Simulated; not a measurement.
# CH4AlSe radical: reading failed and doubtful runs

Aim: try 3 inputs for CH4AlSe radical as typed, read how each ends, and find what has to change.

The runs use an electronic-structure code, Gaussian basis; the settings change from run to run.

## (1) The relaxed structure

The geometry comes from an earlier relaxation with PBE0-D4 in a triple-zeta def2 set; it is a stationary point, not always the lowest conformer.

SMILES `[CH3][Al][SeH]`, 7 atoms, charge 0, spin multiplicity 2.

Atoms are counted from 1 here; the program's logs count them from 0.

Bond lengths: C1–Al2 1.965 Å, C1–H4 1.095 Å, C1–H5 1.095 Å, C1–H6 1.091 Å, Al2–Se3 2.344 Å, Se3–H7 1.468 Å. Angles: Al2–C1–H4 109.3°, Al2–C1–H5 109.8°, Al2–C1–H6 112.9°, H4–C1–H5 107.8°, H4–C1–H6 108.2°, H5–C1–H6 108.6°, C1–Al2–Se3 114.9°, Al2–Se3–H7 93.0°.

## (2) Input 1

File in.yaml:

```yaml
crystal:
  periodic: [false, false, false]
  atoms:
    - {symbol: C, position_ang: [-2.200115, 0.708508, -0.596926]}
    - {symbol: Al, position_ang: [0.320630, -1.115681, 1.431334]}
    - {symbol: Se, position_ang: [4.511238, -0.634491, 0.077590]}
    - {symbol: H, position_ang: [-2.355665, -0.183187, -2.457926]}
    - {symbol: H, position_ang: [-1.589690, 2.664192, -0.881763]}
    - {symbol: H, position_ang: [-4.071476, 0.721376, 0.269470]}
    - {symbol: H, position_ang: [5.500917, -2.289406, 2.071673]}
basis:
  gaussian: {orbitals: def2-mTZVP, final_grid: {core_spheres: 20, valence_spheres: 16, degree: 47}}
magnetization: {spin_polarized: true, initial_magnetization: 1}
hamiltonian: {xc: {name: SPW92}, pseudopotentials: {relativity: none}}
output: {forces: true}
```

The run is started by

```console
$ dft run in.yaml --threads 4 --pin off --events-out ev --progress --plain --max-ram 10444MiB
```

Output, shortened:

```text
Functional definition: SPW92
  name "SPW92"
  cite "Dirac, Proc. Camb. Phil. Soc. 26, 376 (1930) doi:10.1017/S0305004100016108"
  cite "Slater, Phys. Rev. 81, 385 (1951) doi:10.1103/PhysRev.81.385"
  cite "Perdew & Wang, Phys. Rev. B 45, 13244 (1992) doi:10.1103/PhysRevB.45.13244"
[...]
961 factors; their error is unknown
[...]
mean field -72898.36560798 eV, -2678.9655238064 hartree, gradient 3.3e-6 eV, S^2 1.192184; 10 other end points of the search recorded, 0 dependent functions left out
[...]
reference -72898.36566254 eV, -2678.9655258114 hartree; 29, 28 occupied and 60, 61 virtual orbitals, 961 factors
Total energy: -72898.36566254 eV, -2678.9655258114 hartree
Atom 0 at    -2.200115     0.708508    -0.596926 Å, force    -1.184522     0.886903    -1.105381 eV/Å
Atom 1 at     0.320630    -1.115681     1.431334 Å, force     0.015010     0.417997    -0.541863 eV/Å
Atom 2 at     4.511238    -0.634491     0.077590 Å, force     0.035210    -0.909686     1.194738 eV/Å
Atom 3 at    -2.355665    -0.183187    -2.457926 Å, force     0.107373     1.300232     2.469792 eV/Å
Atom 4 at    -1.589690     2.664192    -0.881763 Å, force    -0.939768    -2.607856     0.310100 eV/Å
Atom 5 at    -4.071476     0.721376     0.269470 Å, force     2.495745     0.059642    -1.288944 eV/Å
Atom 6 at     5.500917    -2.289406     2.071673 Å, force    -0.529049     0.852767    -1.038441 eV/Å
Dipole moment:    -0.107364    -0.739737     1.016887 e Å
```

Wall time 4.1 s (4 threads of Arm Neoverse V1, shared host).

What is wrong: It ended without an error, which proves nothing about the input. The coordinates are in bohr but typed as ångström. The shortest distance is 2.06 Å (C1–H6), against 1.09 Å in the relaxed molecule. Its energy is no property of the relaxed molecule. Fix: take the coordinates from the file in ångström.

## (3) Input 2

File in.yaml:

```yaml
crystal:
  periodic: [false, false, false]
  atoms:
    - {symbol: C, position_ang: [-1.117680, 0.359929, -0.303244]}
    - {symbol: Al, position_ang: [0.162883, -0.566777, 0.727132]}
    - {symbol: Se, position_ang: [2.291754, -0.322328, 0.039416]}
    - {symbol: H, position_ang: [-1.196701, -0.093061, -1.248651]}
    - {symbol: H, position_ang: [-0.807578, 1.353436, -0.447944]}
    - {symbol: H, position_ang: [-2.068350, 0.366466, 0.136893]}
    - {symbol: H, position_ang: [2.794521, -1.163041, 1.052430]}
basis:
  gaussian: {orbitals: def2-TZVP, fitting: {mean_field: def2-universal-jkfit}}
magnetization: {spin_polarized: true, initial_magnetization: 1}
hamiltonian: {xc: {name: HF}}
correlation: {method: mp2, frozen_orbitals: {C: 0}}
output: {forces: true}
```

Launched as before.

Output:

```text
Functional definition: HF
  name "HF"
  cite "Fock, Z. Phys. 61, 126 (1930) doi:10.1007/BF01340294"
  parent pbe
  exchange = exact_x
  correlation = 0
Error: "frozen_orbitals" has no count for Al
```

Run time: 0.05 s. Hardware: 4 threads of Arm Neoverse V1, shared host.

Diagnosis: Refused before any calculation. Frozen orbitals are typed for one element alone, and the program wants a count for each. Its coordinates are also moved off the relaxed structure (shortest distance 1.05 Å, against 1.09 Å), and have to be restored too. To mend it, leave frozen_orbitals out, or give every element a count that its core really has.

## (4) Input 3

File in.yaml:

```yaml
crystal:
  periodic: [false, false, false]
  atoms:
    - {symbol: C, position_ang: [-2.200115, 0.708508, -0.596926]}
    - {symbol: Al, position_ang: [0.320630, -1.115681, 1.431334]}
    - {symbol: Se, position_ang: [4.511238, -0.634491, 0.077590]}
    - {symbol: H, position_ang: [-2.355665, -0.183187, -2.457926]}
    - {symbol: H, position_ang: [-1.589690, 2.664192, -0.881763]}
    - {symbol: H, position_ang: [-4.071476, 0.721376, 0.269470]}
    - {symbol: H, position_ang: [5.500917, -2.289406, 2.071673]}
basis:
  gaussian: {orbitals: pcseg-2, final_grid: {core_spheres: 20, valence_spheres: 16, degree: 47}}
magnetization: {spin_polarized: true, initial_magnetization: 1}
hamiltonian: {xc: {name: HF}}
correlation: {method: rpa}
scf: {lower_state_search: off}
```

Same command.

Output, shortened:

```text
Functional definition: HF
  name "HF"
  cite "Fock, Z. Phys. 61, 126 (1930) doi:10.1007/BF01340294"
  parent pbe
[...]
971 factors; integrals over basis functions are off by at most 1.3e-3 eV
[...]
mean field -72965.33290879 eV, -2681.4265267192 hartree, gradient 1.7e-6 eV, S^2 4.192138; 0 other end points of the search recorded, 0 dependent functions left out
15 core orbitals not correlated: weight in the atoms' cores, before any rotation towards them, 1.000 or more for the frozen orbitals, at most 0.000 for the correlated occupied ones
reference -72965.33290879 eV, -2681.4265267192 hartree; 14, 13 occupied and 134, 135 virtual orbitals, 971 factors
Total energy: -72976.99279524 eV, -2681.8550196426 hartree
Checks for a lower state left out: stability, starts, cluster_reference, orbital_swaps, neighbouring_geometries, increment
```

It took 4.3 s on 4 threads of Arm Neoverse V1, shared host.

Diagnosis: It ended without an error, which proves nothing about the input. The coordinates are in bohr but typed as ångström. The shortest distance is 2.06 Å (C1–H6), against 1.09 Å in the relaxed molecule. Its energy is no property of the relaxed molecule. To mend it, take the coordinates from the file in ångström.

## (5) How the tries ended

| input | level | ended | cause | time |
| --- | --- | --- | --- | --- |
| 1 | SPW92/def2-mTZVP | converged | the coordinates are in bohr but typed as ångström | 4.1 s |
| 2 | MP2/def2-TZVP | refused | frozen orbitals are typed for one element alone, and the program wants a count for each | 0.05 s |
| 3 | RPA/pcseg-2 | converged | the coordinates are in bohr but typed as ångström | 4.3 s |

**Reading.** 2 converged, 1 refused. A refusal costs next to no computing time. The dangerous case is the input that converges on a wrong geometry, charge, spin, basis or grid: often only a look at the input shows it.
